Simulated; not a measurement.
# Mo: biaxial against axial strain, part 2 of 2

The task, for Mo: strain the cell in the xy plane and along z independently.

DFT PBEsol, scalar-relativistic, plane waves, PAW. The steps go on from the part before.

## 17. At p = 0.000, q = -0.015

input.yaml

```yaml
crystal:
  lattice:
    - [2.7355103972, 0.0, 0.0]
    - [-1.3677551986, 2.3690214963, 0.0]
    - [0.0, 0.0, 2.5168529895]
  atoms:
    - { symbol: Mo, position: [0.0, 0.0, 0.5] }
basis:
  ecutwfc: 420
kpoints:
  mp_grid: { grid: [18, 18, 18] }
hamiltonian:
  xc: pbesol
scf:
  occupations: { method: gaussian, width: 0.15 }
output:
  forces: true
  stress: true
  eigenvalues: true
```

Started as:

```sh
dft run input.yaml --threads 1 --pin off --max-ram 2560MiB --backend cpu --events-out ev --progress --plain --runs-dir out
```

Output, shortened:

```text
[...]
SCF converged after 6 iterations
Free energy (F): -4896.567627 eV
[...]
E sigma→0 (E₀):  -4896.562298 eV
Entropy (-TS):   -0.010660 eV (-10.660 meV/atom)
Fermi energy:    19.764079 eV
[...]
--- Forces (eV/Å), atoms counted from 1 ---
  atom   1  Mo     0.00000000     0.00000000     0.00000000
[...]
--- Stress (GPa, compression-positive) ---
        0.406887       0.000000       0.000000
        0.000000       0.406887       0.000000
        0.000000       0.000000      -2.440813
  P = ⅓ Tr σ = -0.5423 GPa (-5.423 kbar)
--- Band table (eV; the first three rows and the last of 370) ---
  k-point 0: bands = ["-41.1423", "-14.4334", "-14.4334", "-14.2623", "12.9583", "15.3959", "18.8610", "18.8610", "24.0800", "24.0800", "32.6190"]
[...]
```

Run time: 4.8 s. Hardware: 1 thread of Intel Xeon Platinum 8259CL at 2.50GHz (Skylake/Cascade Lake), shared host; peak memory 0.37 GiB.

## 18. p = 0.000, q = 0.015

input.yaml: that of step 17 with these lines changed.

```diff
@@ -4,3 +4,3 @@
     - [-1.3677551986, 2.3690214963, 0.0]
-    - [0.0, 0.0, 2.5168529895]
+    - [0.0, 0.0, 2.5935084105]
   atoms:
```

Started as:

```sh
dft run input.yaml --threads 1 --pin off --max-ram 2560MiB --backend cpu --events-out ev --progress --plain --runs-dir out
```

Output, shortened:

```text
Warning: RAYON_NUM_THREADS=1 ignored (pool sized by the plan → 1); use --threads N
[...]
[... 3 set-up lines as earlier in the session ...]
[...]
Crystal: 1 atoms, lattice volume = 16.807 Å³
Basis set: ecut = 420 eV, 327 PW (Γ), exchange–correlation on 40×40×36 points (8 copies of the dense FFT grid, shifted against one another)
Bands: 11, of which v1, the nominal top of the filled ones, is band 7 counted from 1 (6 counted from 0)
[... 1 set-up line as earlier in the session ...]
Space group: P6/mmm (ITA 191), of the structure as read, at distance tolerance 2.6e-5 Å
k-points: 370 of 5832
[...]
SCF iter   1: F=—  HF=-4896.544548 eV  |F-HF|=—  |Δ(HF+E_count)|=         —  Δρ=8.00e-3  dr2=7.82e-3  ethr=1.77e-3  ⟨swp⟩=5.0  Hψ=22599  notcnv=0
[...]
SCF iter   6: F=-4896.541381 eV  HF=-4896.541381 eV  |F-HF|=2.37e-8  |Δ(HF+E_count)|=   1.15e-7  Δρ=1.63e-5  dr2=3.26e-8  ethr=7.14e-10  ⟨swp⟩=2.5  Hψ=14932  notcnv=0
[...]
SCF converged after 6 iterations
Free energy (F): -4896.541381 eV
[...]
E sigma→0 (E₀):  -4896.536986 eV
Entropy (-TS):   -0.008789 eV (-8.789 meV/atom)
Fermi energy:    19.157024 eV
[...]
--- Forces (eV/Å), atoms counted from 1 ---
  atom   1  Mo    -0.00000000     0.00000000     0.00000000
[...]
--- Stress (GPa, compression-positive) ---
       -2.832425       0.000000      -0.000000
        0.000000      -2.832425      -0.000000
       -0.000000      -0.000000     -14.263389
  P = ⅓ Tr σ = -6.6427 GPa (-66.427 kbar)
--- Band table (eV; the first three rows and the last of 370) ---
  k-point 0: bands = ["-41.8125", "-15.1508", "-15.1114", "-15.1114", "12.3638", "14.9217", "18.2709", "18.2709", "23.1110", "23.1110", "32.1288"]
[...]
```

Wall time 4.8 s (1 thread of Intel Xeon Platinum 8259CL at 2.50GHz (Skylake/Cascade Lake), shared host); peak memory 0.4 GiB.

## 19. Point p = 0.015, q = -0.030

input.yaml: that of step 18 with these lines changed.

```diff
@@ -2,5 +2,5 @@
   lattice:
-    - [2.7355103972, 0.0, 0.0]
-    - [-1.3677551986, 2.3690214963, 0.0]
-    - [0.0, 0.0, 2.5935084105]
+    - [2.7765430532, 0.0, 0.0]
+    - [-1.3882715266, 2.4045568187, 0.0]
+    - [0.0, 0.0, 2.478525279]
   atoms:
```

Started as:

```sh
dft run input.yaml --threads 1 --pin off --max-ram 2560MiB --backend cpu --events-out ev --progress --plain --runs-dir out
```

Output, shortened:

```text
Warning: RAYON_NUM_THREADS=1 ignored (pool sized by the plan → 1); use --threads N
[...]
[... 3 set-up lines as earlier in the session ...]
[...]
Crystal: 1 atoms, lattice volume = 16.548 Å³
Basis set: ecut = 420 eV, 333 PW (Γ), exchange–correlation on 40×40×36 points (8 copies of the dense FFT grid, shifted against one another)
Bands: 11, of which v1, the nominal top of the filled ones, is band 7 counted from 1 (6 counted from 0)
[... 2 set-up lines as earlier in the session ...]
k-points: 370 of 5832
[...]
SCF iter   1: F=—  HF=-4896.569279 eV  |F-HF|=—  |Δ(HF+E_count)|=         —  Δρ=1.17e-2  dr2=1.83e-2  ethr=1.77e-3  ⟨swp⟩=5.0  Hψ=22788  notcnv=0
[...]
SCF iter   6: F=-4896.561488 eV  HF=-4896.561488 eV  |F-HF|=1.33e-10  |Δ(HF+E_count)|=   7.38e-8  Δρ=4.29e-6  dr2=2.13e-9  ethr=7.14e-10  ⟨swp⟩=5.0  Hψ=19022  notcnv=0
[...]
SCF converged after 6 iterations
Free energy (F): -4896.561488 eV
[...]
E sigma→0 (E₀):  -4896.555429 eV
Entropy (-TS):   -0.012118 eV (-12.118 meV/atom)
Fermi energy:    19.372723 eV
[...]
--- Forces (eV/Å), atoms counted from 1 ---
  atom   1  Mo     0.00000000     0.00000000     0.00000000
[...]
--- Stress (GPa, compression-positive) ---
       -5.295625      -0.000000       0.000000
       -0.000000      -5.295625       0.000000
        0.000000       0.000000       0.135855
  P = ⅓ Tr σ = -3.4851 GPa (-34.851 kbar)
--- Band table (eV; the first three rows and the last of 370) ---
  k-point 0: bands = ["-41.4899", "-14.8676", "-14.8676", "-14.4791", "12.6708", "15.0680", "18.4877", "18.4877", "23.7881", "23.7881", "32.0452"]
[...]
```

Wall time 5.2 s (1 thread of Intel Xeon Platinum 8259CL at 2.50GHz (Skylake/Cascade Lake), shared host); peak memory 0.4 GiB.

## 20. At p = 0.015, q = 0.000

input.yaml: that of step 19 with these lines changed.

```diff
@@ -4,3 +4,3 @@
     - [-1.3882715266, 2.4045568187, 0.0]
-    - [0.0, 0.0, 2.478525279]
+    - [0.0, 0.0, 2.5551807]
   atoms:
```

Started as:

```sh
dft run input.yaml --threads 1 --pin off --max-ram 2560MiB --backend cpu --events-out ev --progress --plain --runs-dir out
```

Output, shortened:

```text
Warning: RAYON_NUM_THREADS=1 ignored (pool sized by the plan → 1); use --threads N
[...]
[... 3 set-up lines as earlier in the session ...]
[...]
Crystal: 1 atoms, lattice volume = 17.059 Å³
Basis set: ecut = 420 eV, 333 PW (Γ), exchange–correlation on 40×40×36 points (8 copies of the dense FFT grid, shifted against one another)
Bands: 11, of which v1, the nominal top of the filled ones, is band 7 counted from 1 (6 counted from 0)
[... 2 set-up lines as earlier in the session ...]
k-points: 370 of 5832
[...]
SCF iter   1: F=—  HF=-4896.547664 eV  |F-HF|=—  |Δ(HF+E_count)|=         —  Δρ=9.30e-3  dr2=1.16e-2  ethr=1.77e-3  ⟨swp⟩=5.0  Hψ=22564  notcnv=0
[...]
SCF iter   6: F=-4896.542763 eV  HF=-4896.542764 eV  |F-HF|=3.79e-8  |Δ(HF+E_count)|=   2.05e-7  Δρ=1.97e-5  dr2=5.43e-8  ethr=7.14e-10  ⟨swp⟩=2.9  Hψ=15421  notcnv=0
[...]
SCF converged after 6 iterations
Free energy (F): -4896.542763 eV
[...]
E sigma→0 (E₀):  -4896.537301 eV
Entropy (-TS):   -0.010924 eV (-10.924 meV/atom)
Fermi energy:    18.739377 eV
[...]
--- Forces (eV/Å), atoms counted from 1 ---
  atom   1  Mo    -0.00000000     0.00000000     0.00000000
[...]
--- Stress (GPa, compression-positive) ---
       -8.839832      -0.000000       0.000000
       -0.000000      -8.839832       0.000000
        0.000000       0.000000     -11.493498
  P = ⅓ Tr σ = -9.7244 GPa (-97.244 kbar)
--- Band table (eV; the first three rows and the last of 370) ---
  k-point 0: bands = ["-42.1642", "-15.5489", "-15.5489", "-15.4032", "12.0751", "14.6018", "17.9076", "17.9076", "22.7802", "22.7802", "31.5681"]
[...]
```

It took 5.6 s on 1 thread of Intel Xeon Platinum 8259CL at 2.50GHz (Skylake/Cascade Lake), shared host; peak memory 0.41 GiB.

## 21. p = 0.015, q = 0.030

input.yaml: that of step 20 with these lines changed.

```diff
@@ -4,3 +4,3 @@
     - [-1.3882715266, 2.4045568187, 0.0]
-    - [0.0, 0.0, 2.5551807]
+    - [0.0, 0.0, 2.631836121]
   atoms:
```

Started as:

```sh
dft run input.yaml --threads 1 --pin off --max-ram 2560MiB --backend cpu --events-out ev --progress --plain --runs-dir out
```

Output, shortened:

```text
Warning: RAYON_NUM_THREADS=1 ignored (pool sized by the plan → 1); use --threads N
[...]
[... 3 set-up lines as earlier in the session ...]
[...]
Crystal: 1 atoms, lattice volume = 17.571 Å³
Basis set: ecut = 420 eV, 333 PW (Γ), exchange–correlation on 40×40×36 points (8 copies of the dense FFT grid, shifted against one another)
Bands: 11, of which v1, the nominal top of the filled ones, is band 7 counted from 1 (6 counted from 0)
[... 2 set-up lines as earlier in the session ...]
k-points: 370 of 5832
[...]
SCF iter   1: F=—  HF=-4896.493270 eV  |F-HF|=—  |Δ(HF+E_count)|=         —  Δρ=7.82e-3  dr2=8.18e-3  ethr=1.77e-3  ⟨swp⟩=5.0  Hψ=22467  notcnv=0
[...]
SCF iter   6: F=-4896.489936 eV  HF=-4896.489936 eV  |F-HF|=2.37e-8  |Δ(HF+E_count)|=   1.08e-7  Δρ=1.65e-5  dr2=3.37e-8  ethr=7.14e-10  ⟨swp⟩=2.5  Hψ=14929  notcnv=0
[...]
SCF converged after 6 iterations
Free energy (F): -4896.489936 eV
[...]
E sigma→0 (E₀):  -4896.485298 eV
Entropy (-TS):   -0.009277 eV (-9.277 meV/atom)
Fermi energy:    18.171392 eV
[...]
--- Forces (eV/Å), atoms counted from 1 ---
  atom   1  Mo     0.00000000    -0.00000000     0.00000000
[...]
--- Stress (GPa, compression-positive) ---
      -11.339062       0.000000       0.000000
       -0.000000     -11.339062       0.000000
        0.000000       0.000000     -21.375584
  P = ⅓ Tr σ = -14.6846 GPa (-146.846 kbar)
--- Band table (eV; the first three rows and the last of 370) ---
  k-point 0: bands = ["-42.8040", "-16.2358", "-16.1932", "-16.1932", "11.5195", "14.1554", "17.3455", "17.3455", "21.8674", "21.8674", "31.1017"]
[...]
```

It took 7.3 s on 1 thread of Intel Xeon Platinum 8259CL at 2.50GHz (Skylake/Cascade Lake), shared host; peak memory 0.4 GiB.

## 22. At p = 0.030, q = -0.015

input.yaml

```yaml
crystal:
  lattice:
    - [2.8175757091, 0.0, 0.0]
    - [-1.4087878546, 2.4400921412, 0.0]
    - [0.0, 0.0, 2.5168529895]
  atoms:
    - { symbol: Mo, position: [0.0, 0.0, 0.5] }
basis:
  ecutwfc: 420
kpoints:
  mp_grid: { grid: [18, 18, 18] }
hamiltonian:
  xc: pbesol
scf:
  occupations: { method: gaussian, width: 0.15 }
output:
  forces: true
  stress: true
  eigenvalues: true
  write_density: true
  write_potential: true
  elf: true
  volumetric_format: npy
```

Started as:

```sh
dft run input.yaml --threads 1 --pin off --max-ram 2560MiB --backend cpu --events-out ev --progress --plain --runs-dir out
```

Output, shortened:

```text
[...]
SCF converged after 6 iterations
Free energy (F): -4896.524142 eV
[...]
E sigma→0 (E₀):  -4896.517739 eV
Entropy (-TS):   -0.012807 eV (-12.807 meV/atom)
Fermi energy:    18.367051 eV
[...]
--- Forces (eV/Å), atoms counted from 1 ---
  atom   1  Mo    -0.00000000     0.00000000     0.00000000
[...]
--- Stress (GPa, compression-positive) ---
      -13.444519      -0.000000       0.000000
       -0.000000     -13.444519       0.000000
        0.000000       0.000000      -9.401468
  P = ⅓ Tr σ = -12.0968 GPa (-120.968 kbar)
--- Band table (eV; the first three rows and the last of 370) ---
  k-point 0: bands = ["-42.4955", "-15.9567", "-15.9567", "-15.6163", "11.8094", "14.2853", "17.5543", "17.5543", "22.5017", "22.5017", "31.0164"]
[...]
```

It took 12 s on 1 thread of Intel Xeon Platinum 8259CL at 2.50GHz (Skylake/Cascade Lake), shared host; peak memory 0.4 GiB.

Density in a lattice plane of the grid's cell (edges 2.82 and 2.52 Å, at 0.000 of the third edge), which holds Mo.

Values in e/Å³, 10 rows by 12 columns:
```
0.91 0.78 0.54 0.35 0.24 0.20 0.19 0.20 0.24 0.35 0.54 0.78
2.45 2.01 1.19 0.58 0.31 0.23 0.21 0.23 0.31 0.58 1.19 2.01
5.14 4.38 2.74 1.21 0.47 0.30 0.26 0.30 0.47 1.21 2.74 4.38
6.51 6.13 4.48 2.17 0.72 0.38 0.31 0.38 0.72 2.17 4.48 6.13
6.43 6.46 5.17 2.65 0.86 0.42 0.34 0.42 0.86 2.65 5.17 6.46
6.51 6.13 4.48 2.17 0.72 0.38 0.31 0.38 0.72 2.17 4.48 6.13
5.14 4.38 2.74 1.21 0.47 0.30 0.26 0.30 0.47 1.21 2.74 4.38
2.45 2.01 1.19 0.58 0.31 0.23 0.21 0.23 0.31 0.58 1.19 2.01
0.91 0.78 0.54 0.35 0.24 0.20 0.19 0.20 0.24 0.35 0.54 0.78
0.56 0.51 0.39 0.29 0.22 0.19 0.18 0.19 0.22 0.29 0.39 0.51
```
Columns run along the first of these edges and rows up along the second, over one cell in 12 and 10 even steps from the bottom left corner. Atoms in the plane (fractional): Mo at (0.00, 0.50).

ELF in the same plane.

Values, 10 rows by 12 columns:
```
0.42 0.38 0.29 0.24 0.25 0.31 0.35 0.31 0.25 0.24 0.29 0.38
0.67 0.60 0.42 0.24 0.18 0.24 0.30 0.24 0.18 0.24 0.42 0.60
0.75 0.73 0.63 0.40 0.20 0.23 0.28 0.23 0.20 0.40 0.63 0.73
0.52 0.63 0.71 0.59 0.32 0.25 0.29 0.25 0.32 0.59 0.71 0.63
0.30 0.52 0.72 0.67 0.38 0.27 0.30 0.27 0.38 0.67 0.72 0.52
0.52 0.63 0.71 0.59 0.32 0.25 0.29 0.25 0.32 0.59 0.71 0.63
0.75 0.73 0.63 0.40 0.20 0.23 0.28 0.23 0.20 0.40 0.63 0.73
0.67 0.60 0.42 0.24 0.18 0.24 0.30 0.24 0.18 0.24 0.42 0.60
0.42 0.38 0.29 0.24 0.25 0.31 0.35 0.31 0.25 0.24 0.29 0.38
0.33 0.32 0.31 0.31 0.32 0.36 0.38 0.36 0.32 0.31 0.31 0.32
```
Columns run along the first of these edges and rows up along the second, over one cell in 12 and 10 even steps from the bottom left corner. Atoms in the plane (fractional): Mo at (0.00, 0.50).

Both are smooth fields of the valence electrons: close to the nuclei they are not physical.

## 23. At p = 0.030, q = 0.015

input.yaml: that of step 22 with these lines changed.

```diff
@@ -4,3 +4,3 @@
     - [-1.4087878546, 2.4400921412, 0.0]
-    - [0.0, 0.0, 2.5168529895]
+    - [0.0, 0.0, 2.5935084105]
   atoms:
@@ -19,5 +19 @@
   eigenvalues: true
-  write_density: true
-  write_potential: true
-  elf: true
-  volumetric_format: npy
```

Started as:

```sh
dft run input.yaml --threads 1 --pin off --max-ram 2560MiB --backend cpu --events-out ev --progress --plain --runs-dir out
```

Output, shortened:

```text
[...]
SCF converged after 6 iterations
Free energy (F): -4896.477230 eV
[...]
E sigma→0 (E₀):  -4896.471648 eV
Entropy (-TS):   -0.011166 eV (-11.166 meV/atom)
Fermi energy:    17.770551 eV
[...]
--- Forces (eV/Å), atoms counted from 1 ---
  atom   1  Mo    -0.00000000    -0.00000000     0.00000000
[...]
--- Stress (GPa, compression-positive) ---
      -16.334248       0.000000       0.000000
        0.000000     -16.334248       0.000000
        0.000000       0.000000     -18.869580
  P = ⅓ Tr σ = -17.1794 GPa (-171.794 kbar)
--- Band table (eV; the first three rows and the last of 370) ---
  k-point 0: bands = ["-43.1408", "-16.6053", "-16.6053", "-16.4825", "11.2517", "13.8475", "17.0010", "17.0010", "21.5522", "21.5522", "30.5622"]
[...]
```

Run time: 5.9 s. Hardware: 1 thread of Intel Xeon Platinum 8259CL at 2.50GHz (Skylake/Cascade Lake), shared host; peak memory 0.4 GiB.

## 24. Point p = -0.015, q = -0.015

input.yaml: that of step 23 with these lines changed.

```diff
@@ -2,5 +2,5 @@
   lattice:
-    - [2.8175757091, 0.0, 0.0]
-    - [-1.4087878546, 2.4400921412, 0.0]
-    - [0.0, 0.0, 2.5935084105]
+    - [2.6944777412, 0.0, 0.0]
+    - [-1.3472388706, 2.3334861739, 0.0]
+    - [0.0, 0.0, 2.5168529895]
   atoms:
```

Started as:

```sh
dft run input.yaml --threads 1 --pin off --max-ram 2560MiB --backend cpu --events-out ev --progress --plain --runs-dir out
```

Output, shortened:

```text
Warning: RAYON_NUM_THREADS=1 ignored (pool sized by the plan → 1); use --threads N
[...]
[... 3 set-up lines as earlier in the session ...]
[...]
Crystal: 1 atoms, lattice volume = 15.825 Å³
Basis set: ecut = 420 eV, 315 PW (Γ), exchange–correlation on 40×40×36 points (8 copies of the dense FFT grid, shifted against one another)
Bands: 11, of which v1, the nominal top of the filled ones, is band 7 counted from 1 (6 counted from 0)
[... 2 set-up lines as earlier in the session ...]
k-points: 370 of 5832
[...]
SCF iter   1: F=—  HF=-4896.556442 eV  |F-HF|=—  |Δ(HF+E_count)|=         —  Δρ=8.66e-3  dr2=8.55e-3  ethr=1.77e-3  ⟨swp⟩=5.0  Hψ=23002  notcnv=0
[...]
SCF iter   6: F=-4896.553008 eV  HF=-4896.553008 eV  |F-HF|=5.90e-10  |Δ(HF+E_count)|=   9.04e-9  Δρ=3.12e-6  dr2=7.04e-10  ethr=2.55e-10  ⟨swp⟩=2.3  Hψ=14448  notcnv=0
[...]
SCF converged after 6 iterations
Free energy (F): -4896.553008 eV
[...]
E sigma→0 (E₀):  -4896.548201 eV
Entropy (-TS):   -0.009614 eV (-9.614 meV/atom)
Fermi energy:    20.510830 eV
[...]
--- Forces (eV/Å), atoms counted from 1 ---
  atom   1  Mo     0.00000000    -0.00000000     0.00000000
[...]
--- Stress (GPa, compression-positive) ---
        9.520072      -0.000000      -0.000000
       -0.000000       9.520072       0.000000
       -0.000000       0.000000       1.332219
  P = ⅓ Tr σ = 6.7908 GPa (67.908 kbar)
--- Band table (eV; the first three rows and the last of 370) ---
  k-point 0: bands = ["-40.4303", "-13.6176", "-13.6176", "-13.5441", "13.5829", "15.9763", "19.5511", "19.5511", "24.9281", "24.9281", "33.4581"]
[...]
```

It took 6.9 s on 1 thread of Intel Xeon Platinum 8259CL at 2.50GHz (Skylake/Cascade Lake), shared host; peak memory 0.39 GiB.

## 25. At p = -0.015, q = 0.015

input.yaml: that of step 24 with these lines changed.

```diff
@@ -4,3 +4,3 @@
     - [-1.3472388706, 2.3334861739, 0.0]
-    - [0.0, 0.0, 2.5168529895]
+    - [0.0, 0.0, 2.5935084105]
   atoms:
```

Started as:

```sh
dft run input.yaml --threads 1 --pin off --max-ram 2560MiB --backend cpu --events-out ev --progress --plain --runs-dir out
```

Output, shortened:

```text
[...]
SCF converged after 6 iterations
Free energy (F): -4896.536865 eV
[...]
E sigma→0 (E₀):  -4896.532744 eV
Entropy (-TS):   -0.008242 eV (-8.242 meV/atom)
Fermi energy:    19.899894 eV
[...]
--- Forces (eV/Å), atoms counted from 1 ---
  atom   1  Mo     0.00000000    -0.00000000     0.00000000
[...]
--- Stress (GPa, compression-positive) ---
        5.997674       0.000000       0.000000
       -0.000000       5.997674       0.000000
        0.000000       0.000000     -11.826452
  P = ⅓ Tr σ = 0.0563 GPa (0.563 kbar)
--- Band table (eV; the first three rows and the last of 370) ---
  k-point 0: bands = ["-41.1119", "-14.4431", "-14.3095", "-14.3095", "12.9685", "15.4839", "18.9428", "18.9428", "23.9501", "23.9501", "32.9485"]
[...]
```

Run time: 4.7 s. Hardware: 1 thread of Intel Xeon Platinum 8259CL at 2.50GHz (Skylake/Cascade Lake), shared host; peak memory 0.4 GiB.

## 26. At p = 0.015, q = -0.015

input.yaml: that of step 25 with these lines changed.

```diff
@@ -2,5 +2,5 @@
   lattice:
-    - [2.6944777412, 0.0, 0.0]
-    - [-1.3472388706, 2.3334861739, 0.0]
-    - [0.0, 0.0, 2.5935084105]
+    - [2.7765430532, 0.0, 0.0]
+    - [-1.3882715266, 2.4045568187, 0.0]
+    - [0.0, 0.0, 2.5168529895]
   atoms:
```

Started as:

```sh
dft run input.yaml --threads 1 --pin off --max-ram 2560MiB --backend cpu --events-out ev --progress --plain --runs-dir out
```

Output, shortened:

```text
[...]
SCF converged after 6 iterations
Free energy (F): -4896.556759 eV
[...]
E sigma→0 (E₀):  -4896.550905 eV
Entropy (-TS):   -0.011706 eV (-11.706 meV/atom)
Fermi energy:    19.050361 eV
[...]
--- Forces (eV/Å), atoms counted from 1 ---
  atom   1  Mo     0.00000000     0.00000000     0.00000000
[...]
--- Stress (GPa, compression-positive) ---
       -7.211182      -0.000000       0.000000
       -0.000000      -7.211182       0.000000
        0.000000       0.000000      -5.954937
  P = ⅓ Tr σ = -6.7924 GPa (-67.924 kbar)
--- Band table (eV; the first three rows and the last of 370) ---
  k-point 0: bands = ["-41.8307", "-15.2123", "-15.2123", "-14.9530", "12.3679", "14.8322", "18.1958", "18.1958", "23.2718", "23.2718", "31.8052"]
[...]
```

It took 4.9 s on 1 thread of Intel Xeon Platinum 8259CL at 2.50GHz (Skylake/Cascade Lake), shared host; peak memory 0.4 GiB.

## 27. p = 0.015, q = 0.015

input.yaml: that of step 26 with these lines changed.

```diff
@@ -4,3 +4,3 @@
     - [-1.3882715266, 2.4045568187, 0.0]
-    - [0.0, 0.0, 2.5168529895]
+    - [0.0, 0.0, 2.5935084105]
   atoms:
```

Started as:

```sh
dft run input.yaml --threads 1 --pin off --max-ram 2560MiB --backend cpu --events-out ev --progress --plain --runs-dir out
```

Output, shortened:

```text
[...]
SCF converged after 6 iterations
Free energy (F): -4896.520298 eV
[...]
E sigma→0 (E₀):  -4896.515348 eV
Entropy (-TS):   -0.009899 eV (-9.899 meV/atom)
Fermi energy:    18.446475 eV
[...]
--- Forces (eV/Å), atoms counted from 1 ---
  atom   1  Mo     0.00000000     0.00000000     0.00000000
[...]
--- Stress (GPa, compression-positive) ---
      -10.221002       0.000000      -0.000000
        0.000000     -10.221002      -0.000000
       -0.000000      -0.000000     -16.587350
  P = ⅓ Tr σ = -12.3431 GPa (-123.431 kbar)
--- Band table (eV; the first three rows and the last of 370) ---
  k-point 0: bands = ["-42.4889", "-15.8761", "-15.8761", "-15.8305", "11.7924", "14.3763", "17.6240", "17.6240", "22.3124", "22.3124", "31.3336"]
[...]
```

It took 4.7 s on 1 thread of Intel Xeon Platinum 8259CL at 2.50GHz (Skylake/Cascade Lake), shared host; peak memory 0.41 GiB.

## 28. Results of the scan

Energy above the undisturbed cell in meV/atom; points alike by symmetry are filled in, and a dash was not computed:

```csv
p \ q,-0.030,-0.015,0.000,0.015,0.030
-0.030,63.6,50.1,47.8,56.2,73.8
-0.015,13.4,6.1,9.2,22.2,44.3
0.000,-7.2,-8.6,0.0,17.7,44.0
0.015,-2.4,2.3,16.3,38.8,69.1
0.030,23.9,34.9,54.5,81.8,116.4
```

Pressure in GPa:

```
 p \ q  -0.030  -0.015  0.000  0.015  0.030
-0.030    19.6    15.3   11.4    7.9    4.8
-0.015    10.7     6.8    3.3    0.1   -2.8
 0.000     3.0    -0.5   -3.7   -6.6   -9.2
 0.015    -3.5    -6.8   -9.7  -12.3  -14.7
 0.030    -9.0   -12.1  -14.8  -17.2  -19.3
```

## 29. What came out

What follows sums up all 2 parts.

```
                         quantity                                      value
                    highest point  116.4 meV/atom at (p, q) = (0.030, 0.030)
lowest point away from the origin           -8.6 meV/atom at (0.000, -0.015)
```

What this shows: Of the points run, the lowest is (0.000, -0.015), 8.6 meV/atom below the undisturbed cell, which was taken as given and not relaxed at this level. At |p| = |q| = 0.030, points where p and q have the same sign cost 90.0 meV/atom on average, those of opposite sign 48.9: stretching in the plane is cheaper with a contraction along z.
